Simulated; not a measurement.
# C₆H₁₅ClO₃Zr: single points with varied inputs

Aim: run C₆H₁₅ClO₃Zr under a spread of inputs, and see what each costs and gives.

Computed with an electronic-structure code, Gaussian basis. Level: the settings change from run to run.

### Step 1. The molecule

The geometry comes from an earlier relaxation with PBE0-D4 in a triple-zeta def2 set; it is a stationary point, not always the lowest conformer. Zr takes a core potential in def2 sets; no spin-orbit term is included.

SMILES `CC[O][Zr]([Cl])([O]CC)[O]CC`, 26 atoms, charge 0, spin multiplicity 1.

Atoms are counted from 1 here; the program's logs count them from 0.

Bond lengths: C1–C2 1.513 Å, C1–H12 1.092 Å, C1–H13 1.093 Å, C1–H14 1.093 Å, C2–O3 1.394 Å, C2–H15 1.097 Å, C2–H16 1.097 Å, O3–Zr4 1.911 Å, Zr4–Cl5 2.393 Å, Zr4–O6 1.909 Å, Zr4–O9 1.908 Å, O6–C7 1.394 Å, C7–C8 1.513 Å, C7–H17 1.097 Å, C7–H18 1.097 Å, C8–H19 1.093 Å, C8–H20 1.092 Å, C8–H21 1.093 Å and more. Angles: C2–C1–H12 110.6°, C2–C1–H13 110.7°, C2–C1–H14 110.5°, H12–C1–H13 108.3°, H12–C1–H14 108.4°, H13–C1–H14 108.3°, C1–C2–O3 111.6°, C1–C2–H15 110.2°, C1–C2–H16 110.2°, O3–C2–H15 108.6°, O3–C2–H16 109.0°, H15–C2–H16 107.1°, C2–O3–Zr4 168.9°, O3–Zr4–Cl5 109.8°, O3–Zr4–O6 109.3°, O3–Zr4–O9 109.8°, Cl5–Zr4–O6 109.4°, Cl5–Zr4–O9 109.5° and more.

### Step 2. LC-wPBE/STO-3G

Set apart from the defaults: charge -1, multiplicity 2, restricted open-shell orbitals.

File in.yaml:

```yaml
crystal:
  periodic: [false, false, false]
  atoms:
    - {symbol: C, position_ang: [-1.720549, 0.217971, 3.435336]}
    - {symbol: C, position_ang: [-2.128411, -0.855547, 2.450689]}
    - {symbol: O, position_ang: [-1.140863, -1.072994, 1.490671]}
    - {symbol: Zr, position_ang: [0.331650, -1.036009, 0.272812]}
    - {symbol: Cl, position_ang: [1.521745, -3.110088, 0.374784]}
    - {symbol: O, position_ang: [1.505505, 0.394031, 0.744779]}
    - {symbol: C, position_ang: [2.251278, 1.565410, 0.870958]}
    - {symbol: C, position_ang: [2.264209, 2.357850, -0.417513]}
    - {symbol: O, position_ang: [-0.306893, -0.756496, -1.503150]}
    - {symbol: C, position_ang: [-0.797861, -0.530343, -2.788971]}
    - {symbol: C, position_ang: [-0.387779, -1.638462, -3.732733]}
    - {symbol: H, position_ang: [-0.802506, -0.065722, 3.954721]}
    - {symbol: H, position_ang: [-1.545710, 1.166230, 2.921519]}
    - {symbol: H, position_ang: [-2.504933, 0.370558, 4.180955]}
    - {symbol: H, position_ang: [-2.318415, -1.798967, 2.976613]}
    - {symbol: H, position_ang: [-3.060684, -0.573136, 1.945860]}
    - {symbol: H, position_ang: [3.274384, 1.298978, 1.162248]}
    - {symbol: H, position_ang: [1.830034, 2.169499, 1.684279]}
    - {symbol: H, position_ang: [1.249283, 2.641366, -0.706096]}
    - {symbol: H, position_ang: [2.699534, 1.767615, -1.226993]}
    - {symbol: H, position_ang: [2.855493, 3.269410, -0.299817]}
    - {symbol: H, position_ang: [-1.891467, -0.454544, -2.745470]}
    - {symbol: H, position_ang: [-0.418785, 0.434229, -3.149406]}
    - {symbol: H, position_ang: [-0.773477, -2.599823, -3.387282]}
    - {symbol: H, position_ang: [-0.779107, -1.448233, -4.735328]}
    - {symbol: H, position_ang: [0.700227, -1.708885, -3.793470]}
basis:
  gaussian: {orbitals: STO-3G}
total_charge: -1
magnetization: {spin_polarized: false, initial_magnetization: 1}
hamiltonian: {xc: {name: LC-wPBE}}
output: {forces: true}
```

The run is started by

```bash
dft run in.yaml --threads 11 --pin off --events-out ev --progress --plain --max-ram 120832MiB --backend cpu
```

Output, cut to the lines that bear on the results:

```text
Functional definition: LC-wPBE
  name "LC-wPBE"
  cite "Vydrov & Scuseria, J. Chem. Phys. 125, 234109 (2006) doi:10.1063/1.2409292"
  cite "Heyd & Scuseria, J. Chem. Phys. 120, 7274 (2004) doi:10.1063/1.1668634"
  cite "Ernzerhof & Perdew, J. Chem. Phys. 109, 3313 (1998) doi:10.1063/1.476928"
  cite "Perdew, Burke & Ernzerhof, Phys. Rev. Lett. 77, 3865 (1996) doi:10.1103/PhysRevLett.77.3865"
  parent pbe
[...]
1300 factors; integrals over basis functions are off by at most 4.5e-5 eV
513 factors; integrals over basis functions are off by at most 2.4e-6 eV
[...]
mean field -120186.51433730 eV, -4416.7729365504 hartree, gradient 3.0e-6 eV, S^2 0.750000; 6 other end points of the search recorded, 0 dependent functions left out
[...]
reference -120186.51433731 eV, -4416.7729365507 hartree; 67, 66 occupied and 29, 30 virtual orbitals, 1300 factors
Total energy: -120186.51433731 eV, -4416.7729365507 hartree
Atom 0 at    -1.720549     0.217971     3.435336 Å, force    -0.011876     0.955952     1.118413 eV/Å
Atom 1 at    -2.128411    -0.855547     2.450689 Å, force     0.205185    -0.790237    -1.102560 eV/Å
Atom 2 at    -1.140863    -1.072994     1.490671 Å, force     0.569645    -0.431617    -0.808012 eV/Å
Atom 3 at     0.331650    -1.036009     0.272812 Å, force    -0.595459     0.006005     1.736898 eV/Å
Atom 4 at     1.521745    -3.110088     0.374784 Å, force     0.706829    -1.279885     0.075752 eV/Å
[...]
Atom 10 at    -0.387779    -1.638462    -3.732733 Å, force     0.089385    -0.797515    -1.417564 eV/Å
Atom 11 at    -0.802506    -0.065722     3.954721 Å, force     0.126508    -0.046388     0.004545 eV/Å
Atom 12 at    -1.545710     1.166230     2.921519 Å, force     0.052901     0.066327    -0.091833 eV/Å
Atom 13 at    -2.504933     0.370558     4.180955 Å, force    -0.086568     0.085886     0.165988 eV/Å
Atom 14 at    -2.318415    -1.798967     2.976613 Å, force    -0.348729    -0.414880     0.596795 eV/Å
Atom 15 at    -3.060684    -0.573136     1.945860 Å, force    -0.751788     0.263897     0.025211 eV/Å
Atom 16 at     3.274384     1.298978     1.162248 Å, force     0.865478     0.282578     0.168948 eV/Å
Atom 17 at     1.830034     2.169499     1.684279 Å, force    -0.041828     0.694063     0.447335 eV/Å
Atom 18 at     1.249283     2.641366    -0.706096 Å, force    -0.121414    -0.024366    -0.025550 eV/Å
Atom 19 at     2.699534     1.767615    -1.226993 Å, force     0.015995    -0.104759    -0.079419 eV/Å
Atom 20 at     2.855493     3.269410    -0.299817 Å, force     0.084954     0.181854    -0.070881 eV/Å
Atom 21 at    -1.891467    -0.454544    -2.745470 Å, force    -0.733378     0.041741    -0.356737 eV/Å
Atom 22 at    -0.418785     0.434229    -3.149406 Å, force     0.103590     0.549278    -0.599788 eV/Å
Atom 23 at    -0.773477    -2.599823    -3.387282 Å, force    -0.026994    -0.096860     0.100010 eV/Å
Atom 24 at    -0.779107    -1.448233    -4.735328 Å, force    -0.007118    -0.101488    -0.249871 eV/Å
Atom 25 at     0.700227    -1.708885    -3.793470 Å, force     0.127031    -0.002833     0.050348 eV/Å
Dipole moment:    -0.579366     1.183558    -0.066197 e Å
```

It took 6 s on 11 threads of AMD EPYC 7R13, shared host.

Largest force 1.836 eV/Å.

### Step 3. wB97M-V/def2-mTZVPP

Changes to in.yaml since step 2:

```diff
@@ -30,6 +30,4 @@
 basis:
-  gaussian: {orbitals: STO-3G}
-total_charge: -1
-magnetization: {spin_polarized: false, initial_magnetization: 1}
-hamiltonian: {xc: {name: LC-wPBE}}
+  gaussian: {orbitals: def2-mTZVPP}
+hamiltonian: {xc: {name: wB97M-V}}
 output: {forces: true}
```

The run is started by

```bash
dft run in.yaml --threads 11 --pin off --events-out ev --progress --plain --max-ram 120832MiB --backend cuda --devices 0, --max-vram 75GiB
```

Output, cut to the lines that bear on the results:

```text
Functional definition: wB97M-V
  name "wB97M-V"
  cite "Mardirossian & Head-Gordon, J. Chem. Phys. 144, 214110 (2016) doi:10.1063/1.4952647"
  cite "Becke, J. Chem. Phys. 107, 8554 (1997) doi:10.1063/1.475007"
  cite "Vydrov & Van Voorhis, J. Chem. Phys. 133, 244103 (2010) doi:10.1063/1.3521275"
  # Of w^i u^j: cxij and so on, Table III.
[...]
  gx(w, u) = 1 - cx + cx01*u + cx10*w
  gss(w, u) = css00 + css04*u^4 + css10*w + css20*w^2 + css43*w^4*u^3
  gos(w, u) = cos00 + cos10*w + (cos20 + cos21*u)*w^2 + (cos60 + cos61*u)*w^6
[...]
      + integral(e_c_pw_mod_opposite_spin*gos(b97_w_opposite, b97_u_opposite)) + vv10(b, c)
3054 factors; integrals over basis functions are off by at most 1.3e-3 eV
760 factors; integrals over basis functions are off by at most 7.4e-6 eV
[...]
Atom 16 at     3.274384     1.298978     1.162248 Å, force    -0.047995     0.015782    -0.022712 eV/Å
Atom 17 at     1.830034     2.169499     1.684279 Å, force     0.017931    -0.025506    -0.045295 eV/Å
Atom 18 at     1.249283     2.641366    -0.706096 Å, force     0.012539    -0.011492     0.011889 eV/Å
Atom 19 at     2.699534     1.767615    -1.226993 Å, force    -0.008714     0.003560     0.019886 eV/Å
Atom 20 at     2.855493     3.269410    -0.299817 Å, force    -0.017536    -0.026228    -0.004582 eV/Å
Atom 21 at    -1.891467    -0.454544    -2.745470 Å, force     0.054322    -0.011268    -0.004874 eV/Å
Atom 22 at    -0.418785     0.434229    -3.149406 Å, force    -0.013981    -0.051822     0.013207 eV/Å
Atom 23 at    -0.773477    -2.599823    -3.387282 Å, force     0.007570     0.023494    -0.001259 eV/Å
Atom 24 at    -0.779107    -1.448233    -4.735328 Å, force     0.012410    -0.007233     0.029881 eV/Å
Atom 25 at     0.700227    -1.708885    -3.793470 Å, force    -0.022450     0.005277     0.007424 eV/Å
Dipole moment:    -0.373224     0.752796    -0.080007 e Å
```

Run time: 3 s. Hardware: 1 × H100 with 11 threads of AMD EPYC 7R13, shared host.

Largest force 0.395 eV/Å, dipole 4.05 D.

### Step 4. PBE0-DH/STO-3G

Set apart from the defaults: unrestricted orbitals.

Changes to in.yaml since step 3:

```diff
@@ -30,4 +30,5 @@
 basis:
-  gaussian: {orbitals: def2-mTZVPP}
-hamiltonian: {xc: {name: wB97M-V}}
+  gaussian: {orbitals: STO-3G}
+magnetization: {spin_polarized: true, initial_magnetization: 0}
+hamiltonian: {xc: {name: PBE0-DH}}
 output: {forces: true}
```

The run is started by

```bash
dft run in.yaml --threads 11 --pin off --events-out ev --progress --plain --max-ram 120832MiB --backend cpu
```

Output, cut to the lines that bear on the results:

```text
Functional definition: PBE0-DH
  name "PBE0-DH"
  cite "Brémond & Adamo, J. Chem. Phys. 135, 024106 (2011) doi:10.1063/1.3604569"
  cite "Perdew, Burke & Ernzerhof, Phys. Rev. Lett. 77, 3865 (1996) doi:10.1103/PhysRevLett.77.3865"
[...]
1295 factors; integrals over basis functions are off by at most 4.5e-5 eV
[...]
mean field -120185.78459570 eV, -4416.7461190412 hartree, gradient 8.4e-6 eV, S^2 0.000000; 0 other end points of the search recorded, 0 dependent functions left out
28 core orbitals not correlated: weight in the atoms' cores, before any rotation towards them, 0.999 or more for the frozen orbitals, at most 0.000 for the correlated occupied ones
reference -120185.78461821 eV, -4416.7461198684 hartree; 38, 38 occupied and 30, 30 virtual orbitals, 1295 factors
second order -20.76647863 eV of doubles, -0.00000000 eV of singles
[...]
Atom 16 at     3.274384     1.298978     1.162248 Å, force     0.525629     0.021693     0.113117 eV/Å
Atom 17 at     1.830034     2.169499     1.684279 Å, force    -0.092374     0.404932     0.331490 eV/Å
Atom 18 at     1.249283     2.641366    -0.706096 Å, force    -0.067283     0.008238    -0.004376 eV/Å
Atom 19 at     2.699534     1.767615    -1.226993 Å, force     0.031746    -0.051501    -0.046003 eV/Å
Atom 20 at     2.855493     3.269410    -0.299817 Å, force     0.035710     0.045868     0.019014 eV/Å
Atom 21 at    -1.891467    -0.454544    -2.745470 Å, force    -0.514628     0.039231    -0.150612 eV/Å
Atom 22 at    -0.418785     0.434229    -3.149406 Å, force     0.107115     0.409878    -0.317149 eV/Å
Atom 23 at    -0.773477    -2.599823    -3.387282 Å, force    -0.038037    -0.071174     0.034226 eV/Å
Atom 24 at    -0.779107    -1.448233    -4.735328 Å, force    -0.023927     0.018425    -0.045453 eV/Å
Atom 25 at     0.700227    -1.708885    -3.793470 Å, force     0.084928     0.004474    -0.000117 eV/Å
Dipole moment:    -0.477544     0.939402    -0.097256 e Å
```

It took 4.7 s on 11 threads of AMD EPYC 7R13, shared host.

Largest force 3.375 eV/Å, dipole 5.08 D, ⟨S²⟩ 0.000.

### Step 5. B97M-V/ANO-RCC-VTZP

Changes to in.yaml since step 4:

```diff
@@ -30,5 +30,4 @@
 basis:
-  gaussian: {orbitals: STO-3G}
-magnetization: {spin_polarized: true, initial_magnetization: 0}
-hamiltonian: {xc: {name: PBE0-DH}}
+  gaussian: {orbitals: ANO-RCC-VTZP}
+hamiltonian: {xc: {name: B97M-V}}
 output: {forces: true}
```

The run is started by

```bash
dft run in.yaml --threads 11 --pin off --events-out ev --progress --plain --max-ram 120832MiB --backend cuda --devices 0, --max-vram 75GiB
```

Output, cut to the lines that bear on the results:

```text
Functional definition: B97M-V
  name "B97M-V"
  cite "Mardirossian & Head-Gordon, J. Chem. Phys. 142, 074111 (2015) doi:10.1063/1.4907719"
  cite "Becke, J. Chem. Phys. 107, 8554 (1997) doi:10.1063/1.475007"
  cite "Vydrov & Van Voorhis, J. Chem. Phys. 133, 244103 (2010) doi:10.1063/1.3521275"
  # Of w^i u^j: cxij and so on, Table III.
[...]
  gx(w, u) = cx00 + cx01*u + cx02*u^2 + (cx10 + cx11*u)*w
  gss(w, u) = css00 + css02*u^2 + css10*w + (css32*w^3 + css42*w^4)*u^2
  gos(w, u) = cos00 + cos01*u + cos03*u^3 + cos10*w + cos32*w^3*u^2
[...]
      + integral(e_c_pw_mod_opposite_spin*gos(b97_w_opposite, b97_u_opposite)) + vv10(b, c)
3689 factors; their error is unknown
[...]
mean field -123080.40968558 eV, -4523.1216290469 hartree, gradient 7.0e-5 eV, S^2 0.000000; 0 other end points of the search recorded, 0 dependent functions left out
[...]
Atom 16 at     3.274384     1.298978     1.162248 Å, force    -0.177910     0.044222    -0.041902 eV/Å
Atom 17 at     1.830034     2.169499     1.684279 Å, force     0.075509    -0.104386    -0.129773 eV/Å
Atom 18 at     1.249283     2.641366    -0.706096 Å, force     0.178241    -0.050704     0.044022 eV/Å
Atom 19 at     2.699534     1.767615    -1.226993 Å, force    -0.081787     0.108044     0.138875 eV/Å
Atom 20 at     2.855493     3.269410    -0.299817 Å, force    -0.112704    -0.169311    -0.028180 eV/Å
Atom 21 at    -1.891467    -0.454544    -2.745470 Å, force     0.183218    -0.003373    -0.005904 eV/Å
Atom 22 at    -0.418785     0.434229    -3.149406 Å, force    -0.070620    -0.155617     0.063599 eV/Å
Atom 23 at    -0.773477    -2.599823    -3.387282 Å, force     0.074962     0.171339    -0.067210 eV/Å
Atom 24 at    -0.779107    -1.448233    -4.735328 Å, force     0.075803    -0.039706     0.187777 eV/Å
Atom 25 at     0.700227    -1.708885    -3.793470 Å, force    -0.197418     0.005941     0.008634 eV/Å
Dipole moment:    -0.351443     0.715388    -0.077968 e Å
```

Run time: 10 s. Hardware: 1 × H100 with 11 threads of AMD EPYC 7R13, shared host; peak host memory 1.9 GiB.

Largest force 0.240 eV/Å, dipole 3.85 D.

### Step 6. wB97X-V/def2-SVPD

Set apart from the defaults: atoms shaken by 0.15 Å, a grid of angular degree 47, relativity set to scalar, the search for lower states set to full.

File in.yaml:

```yaml
crystal:
  periodic: [false, false, false]
  atoms:
    - {symbol: C, position_ang: [-1.851923, 0.251795, 3.296777]}
    - {symbol: C, position_ang: [-1.991939, -0.958312, 2.307180]}
    - {symbol: O, position_ang: [-1.250617, -1.363936, 1.082950]}
    - {symbol: Zr, position_ang: [0.118495, -0.779950, 0.136469]}
    - {symbol: Cl, position_ang: [1.895455, -3.207584, 0.462626]}
    - {symbol: O, position_ang: [1.570804, 0.340448, 0.564151]}
    - {symbol: C, position_ang: [2.439988, 1.530350, 0.713183]}
    - {symbol: C, position_ang: [2.376704, 2.182161, -0.504424]}
    - {symbol: O, position_ang: [-0.537015, -0.739160, -1.538313]}
    - {symbol: C, position_ang: [-0.554670, -0.535433, -2.872527]}
    - {symbol: C, position_ang: [-0.248521, -1.497086, -3.740879]}
    - {symbol: H, position_ang: [-0.740605, -0.148306, 4.045359]}
    - {symbol: H, position_ang: [-1.488309, 1.301061, 2.817347]}
    - {symbol: H, position_ang: [-2.553931, 0.197806, 4.027015]}
    - {symbol: H, position_ang: [-2.448629, -1.846239, 3.137198]}
    - {symbol: H, position_ang: [-2.804719, -0.506819, 2.153756]}
    - {symbol: H, position_ang: [3.448203, 1.378781, 0.821240]}
    - {symbol: H, position_ang: [1.492635, 2.061635, 1.679424]}
    - {symbol: H, position_ang: [1.096378, 2.459499, -0.630691]}
    - {symbol: H, position_ang: [2.576475, 1.967774, -1.064802]}
    - {symbol: H, position_ang: [2.885946, 3.038929, -0.461484]}
    - {symbol: H, position_ang: [-1.971611, -0.549184, -3.060150]}
    - {symbol: H, position_ang: [-0.268146, 0.527566, -2.851029]}
    - {symbol: H, position_ang: [-0.801695, -2.629896, -3.412504]}
    - {symbol: H, position_ang: [-0.823536, -1.293288, -4.795279]}
    - {symbol: H, position_ang: [0.700731, -1.854595, -3.539556]}
basis:
  gaussian: {orbitals: def2-SVPD, final_grid: {core_spheres: 20, valence_spheres: 16, degree: 47}}
hamiltonian: {xc: {name: wB97X-V}, pseudopotentials: {relativity: scalar}}
scf: {lower_state_search: full}
output: {forces: true}
```

The command is unchanged.

Output, cut to the lines that bear on the results:

```text
Functional definition: wB97X-V
  name "wB97X-V"
  cite "Mardirossian & Head-Gordon, Phys. Chem. Chem. Phys. 16, 9904 (2014) doi:10.1039/C3CP54374A"
  cite "Becke, J. Chem. Phys. 107, 8554 (1997) doi:10.1063/1.475007"
  cite "Vydrov & Van Voorhis, J. Chem. Phys. 133, 244103 (2010) doi:10.1063/1.3521275"
[...]
      + integral(e_c_pw_opposite_spin*poly(b97_u_opposite, cos0, cos1)) + vv10(b, c)
3127 factors; their error is unknown
1159 factors; integrals over basis functions are off by at most 2.7e-5 eV
[...]
mean field -26415.85422700 eV, -970.7647375332 hartree, gradient 2.2e-5 eV, S^2 0.000000; 3 other end points of the search recorded, 0 dependent functions left out
[...]
reference -26415.85422281 eV, -970.7647373792 hartree; 52, 52 occupied and 318, 318 virtual orbitals, 3127 factors
Total energy: -26415.85422281 eV, -970.7647373792 hartree
Relativity: scalar
[...]
Atom 16 at     3.448203     1.378781     0.821240 Å, force     2.829809    -1.387521     2.234977 eV/Å
Atom 17 at     1.492635     2.061635     1.679424 Å, force     4.391327    -0.628791    -2.474185 eV/Å
Atom 18 at     1.096378     2.459499    -0.630691 Å, force     3.919648    -0.370702    -0.244916 eV/Å
Atom 19 at     2.576475     1.967774    -1.064802 Å, force    23.157984   -27.625387   -64.867723 eV/Å
Atom 20 at     2.885946     3.038929    -0.461484 Å, force     1.769261     4.474894     0.754438 eV/Å
Atom 21 at    -1.971611    -0.549184    -3.060150 Å, force     3.584389     1.043691     0.258918 eV/Å
Atom 22 at    -0.268146     0.527566    -2.851029 Å, force     0.432195     0.015107    -1.906980 eV/Å
Atom 23 at    -0.801695    -2.629896    -3.412504 Å, force     0.995542     3.372040    -0.667176 eV/Å
Atom 24 at    -0.823536    -1.293288    -4.795279 Å, force     2.585430    -0.519748     2.103490 eV/Å
Atom 25 at     0.700731    -1.854595    -3.539556 Å, force     3.264309    -0.610890    -1.245434 eV/Å
Dipole moment:    -0.881953     1.711159    -0.119676 e Å
```

It took 5.5 s on 1 × H100 with 11 threads of AMD EPYC 7R13, shared host.

Largest force 74.211 eV/Å, dipole 9.26 D.

### Step 7. PBE/x2c-TZVPPall

File in.yaml:

```yaml
crystal:
  periodic: [false, false, false]
  atoms:
    - {symbol: C, position_ang: [-1.720549, 0.217971, 3.435336]}
    - {symbol: C, position_ang: [-2.128411, -0.855547, 2.450689]}
    - {symbol: O, position_ang: [-1.140863, -1.072994, 1.490671]}
    - {symbol: Zr, position_ang: [0.331650, -1.036009, 0.272812]}
    - {symbol: Cl, position_ang: [1.521745, -3.110088, 0.374784]}
    - {symbol: O, position_ang: [1.505505, 0.394031, 0.744779]}
    - {symbol: C, position_ang: [2.251278, 1.565410, 0.870958]}
    - {symbol: C, position_ang: [2.264209, 2.357850, -0.417513]}
    - {symbol: O, position_ang: [-0.306893, -0.756496, -1.503150]}
    - {symbol: C, position_ang: [-0.797861, -0.530343, -2.788971]}
    - {symbol: C, position_ang: [-0.387779, -1.638462, -3.732733]}
    - {symbol: H, position_ang: [-0.802506, -0.065722, 3.954721]}
    - {symbol: H, position_ang: [-1.545710, 1.166230, 2.921519]}
    - {symbol: H, position_ang: [-2.504933, 0.370558, 4.180955]}
    - {symbol: H, position_ang: [-2.318415, -1.798967, 2.976613]}
    - {symbol: H, position_ang: [-3.060684, -0.573136, 1.945860]}
    - {symbol: H, position_ang: [3.274384, 1.298978, 1.162248]}
    - {symbol: H, position_ang: [1.830034, 2.169499, 1.684279]}
    - {symbol: H, position_ang: [1.249283, 2.641366, -0.706096]}
    - {symbol: H, position_ang: [2.699534, 1.767615, -1.226993]}
    - {symbol: H, position_ang: [2.855493, 3.269410, -0.299817]}
    - {symbol: H, position_ang: [-1.891467, -0.454544, -2.745470]}
    - {symbol: H, position_ang: [-0.418785, 0.434229, -3.149406]}
    - {symbol: H, position_ang: [-0.773477, -2.599823, -3.387282]}
    - {symbol: H, position_ang: [-0.779107, -1.448233, -4.735328]}
    - {symbol: H, position_ang: [0.700227, -1.708885, -3.793470]}
basis:
  gaussian: {orbitals: x2c-TZVPPall}
hamiltonian: {xc: {name: PBE}}
output: {forces: true}
```

Same command.

Output, cut to the lines that bear on the results:

```text
Functional definition: PBE
  name "PBE"
  cite "Perdew, Burke & Ernzerhof, Phys. Rev. Lett. 77, 3865 (1996) doi:10.1103/PhysRevLett.77.3865"
  parent pbe
[...]
3254 factors; their error is unknown
[...]
mean field -123076.63194901 eV, -4522.9827997885 hartree, gradient 7.4e-5 eV, S^2 0.000000; 0 other end points of the search recorded, 0 dependent functions left out
[...]
reference -123076.63204009 eV, -4522.9828031359 hartree; 66, 66 occupied and 544, 544 virtual orbitals, 3254 factors
Total energy: -123076.63204009 eV, -4522.9828031359 hartree
Relativity: scalar
Atom 0 at    -1.720549     0.217971     3.435336 Å, force    -0.014451     0.037026     0.056831 eV/Å
Atom 1 at    -2.128411    -0.855547     2.450689 Å, force    -0.148370     0.042557     0.142228 eV/Å
Atom 2 at    -1.140863    -1.072994     1.490671 Å, force     0.019858    -0.110376    -0.089113 eV/Å
[...]
Atom 16 at     3.274384     1.298978     1.162248 Å, force     0.231836    -0.047012     0.075668 eV/Å
Atom 17 at     1.830034     2.169499     1.684279 Å, force    -0.075888     0.143879     0.189187 eV/Å
Atom 18 at     1.249283     2.641366    -0.706096 Å, force    -0.190991     0.066094    -0.062409 eV/Å
Atom 19 at     2.699534     1.767615    -1.226993 Å, force     0.088502    -0.102679    -0.163165 eV/Å
Atom 20 at     2.855493     3.269410    -0.299817 Å, force     0.115262     0.185634     0.010185 eV/Å
Atom 21 at    -1.891467    -0.454544    -2.745470 Å, force    -0.248038     0.028724    -0.005922 eV/Å
Atom 22 at    -0.418785     0.434229    -3.149406 Å, force     0.070109     0.220108    -0.092678 eV/Å
Atom 23 at    -0.773477    -2.599823    -3.387282 Å, force    -0.073336    -0.192288     0.053473 eV/Å
Atom 24 at    -0.779107    -1.448233    -4.735328 Å, force    -0.071905     0.026506    -0.201897 eV/Å
Atom 25 at     0.700227    -1.708885    -3.793470 Å, force     0.210122    -0.021338    -0.024496 eV/Å
Dipole moment:    -0.353344     0.716668    -0.076253 e Å
```

Wall time 3.1 s (1 × H100 with 11 threads of AMD EPYC 7R13, shared host).

Largest force 0.280 eV/Å, dipole 3.86 D.

(Continued in part 2 of 2.)
